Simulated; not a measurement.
A first try at a scan of one input key of MgZn2Sb2, space group P-3m1, using the program through its Python package.

`mgzn2sb2.py`:
```python
"""Keys set on an Input object, for MgZn2Sb2."""

import warnings

import dft as az
from pymatgen.core import Lattice, Structure
from pymatgen.io.ase import AseAtomsAdaptor

warnings.simplefilter("ignore", az.DeckWarning)

pmg_structure = Structure(
    Lattice([(4.336803, 0.0, 0.0), (-2.168402, 3.755782, 0.0), (0.0, 0.0, 7.220997)]),
    ["Mg", "Zn", "Zn", "Sb", "Sb"],
    [
        (0.0, 0.0, 0.0),
        (1 / 3, 2 / 3, 0.619456),
        (2 / 3, 1 / 3, 0.380544),
        (1 / 3, 2 / 3, 0.238109),
        (2 / 3, 1 / 3, 0.761891),
    ],
)
mgzn2sb2 = az.Crystal.from_ase(AseAtomsAdaptor.get_atoms(pmg_structure))

setup = mgzn2sb2.calculation()
setup = setup.functional("PBEsol", dispersion="D4")
setup = setup.pseudopotentials("paw")
setup = setup.basis(450).kpoints(6, 6, 4)
setup = setup.occupations("fixed").band_table()
typed = setup.input()
rows = []
for value in [2, 6, 12]:
    edited = typed.set(az.key.scf.n_extra_bands, value)
    summary = az.Session.from_dict(edited).plan().execute().report
    rows.append((value, summary["free_energy_ev"], summary["n_iterations"], len(summary["eigenvalues_ev"][0]) if "eigenvalues_ev" in summary else 0))
print("   extra bands            F eV      iterations    bands listed")
for row in rows:
    print(f"{str(row[0]):>14s}  {row[1]:14.5f}  {row[2]:14d}  {row[3]:14d}")
print(edited.to_yaml())
```

```console
$ python mgzn2sb2.py
RunWarning: iter 1: σ=0 fill of 32 bands saw a band overlap (occupied 9.0288 eV > unoccupied 8.4516 eV) — on an unconverged iterate often a transient of an unconverged empty band; one that stands at the close is told there (band_overlap_at_count); if the run fails to converge, the spectrum is likely genuinely metallic at σ=0 — use a smearing of finite width or the tetrahedron method (which not every kind of run takes: see the entry of scf.occupations.method in the input reference), with at [...]
RunWarning: the bands overlap at the fill by count (32 filled at each k-point of a channel): the highest filled level, 9.020641 eV at k-index 0, stands 0.5978 eV over the lowest empty one, 8.422862 eV at k-index 8, so that a fill of the lowest levels lies lower and no gap is reported. A metal, or a carrier in a host's bands, wants a smearing of finite width or the tetrahedron method (`scf.occupations.method`). A defect's level that its images broaden is meant whole, and this fill is then the right one; a shifted mesh or single k-points narrow the overlap
   extra bands            F eV      iterations    bands listed
             2    -21291.52369               8              34
             6    -21291.52369               8              38
            12    -21291.52369               8              44
crystal:
  lattice:
    - [4.336803, 0.0, 0.0]
    - [-2.168402, 3.755782, 0.0]
    - [0.0, 0.0, 7.220997]
  atoms:
    - { symbol: Mg, position: [0.0, 0.0, 0.0] }
    - { symbol: Zn, position: [0.3333333333333333, 0.6666666666666666, 0.619456] }
    - { symbol: Zn, position: [0.6666666666666666, 0.3333333333333333, 0.380544] }
    - { symbol: Sb, position: [0.3333333333333333, 0.6666666666666666, 0.238109] }
    - { symbol: Sb, position: [0.6666666666666666, 0.3333333333333333, 0.761891] }
basis:
  ecutwfc: 450.0
kpoints:
  mp_grid:
    grid: [6, 6, 4]
hamiltonian:
  xc: pbesol
  dispersion: d4
  pseudopotentials:
    kind: paw
scf:
  occupations:
    method: fixed
  n_extra_bands: 12
output:
  eigenvalues: true
```
(Warnings from the package without file and line, shortened, repeats left out.)

The script ran to its end, but the result can't be trusted. Why?

The fault: fixed occupations, though the bands overlap at this level of theory. The correction:

```diff
--- before
+++ after
@@ -27,3 +27,3 @@
 setup = setup.basis(450).kpoints(6, 6, 4)
-setup = setup.occupations("fixed").band_table()
+setup = setup.occupations("fermi_dirac", width=0.05).band_table()
 typed = setup.input()
```

After the fix:

```console
$ python mgzn2sb2.py
   extra bands            F eV      iterations    bands listed
             2    -21291.58369               7              34
             6    -21291.58369               7              38
            12    -21291.58369               7              44
crystal:
  lattice:
    - [4.336803, 0.0, 0.0]
    - [-2.168402, 3.755782, 0.0]
    - [0.0, 0.0, 7.220997]
  atoms:
    - { symbol: Mg, position: [0.0, 0.0, 0.0] }
    - { symbol: Zn, position: [0.3333333333333333, 0.6666666666666666, 0.619456] }
    - { symbol: Zn, position: [0.6666666666666666, 0.3333333333333333, 0.380544] }
    - { symbol: Sb, position: [0.3333333333333333, 0.6666666666666666, 0.238109] }
    - { symbol: Sb, position: [0.6666666666666666, 0.3333333333333333, 0.761891] }
basis:
  ecutwfc: 450.0
kpoints:
  mp_grid:
    grid: [6, 6, 4]
hamiltonian:
  xc: pbesol
  dispersion: d4
  pseudopotentials:
    kind: paw
scf:
  occupations:
    method: fermi_dirac
    width: 0.05
  n_extra_bands: 12
output:
  eigenvalues: true
```

Total energies depend on the potentials; only differences at equal settings carry meaning. A total without «per atom» is that of the cell as typed. Dispersion corrections can be off by several per cent in the lattices of metals, and by several GPa in the pressure at a fixed cell. The mesh is modest for a metal, so energies can be off by several to tens of meV an atom and pressures by half a GPa or more; differences at equal mesh fare better. The structure comes from a database of computed cells and needn't be a stable or known phase. Finished in 25 s on 1 thread of Arm Neoverse V1, on a shared host, peak memory 0.56 GiB.
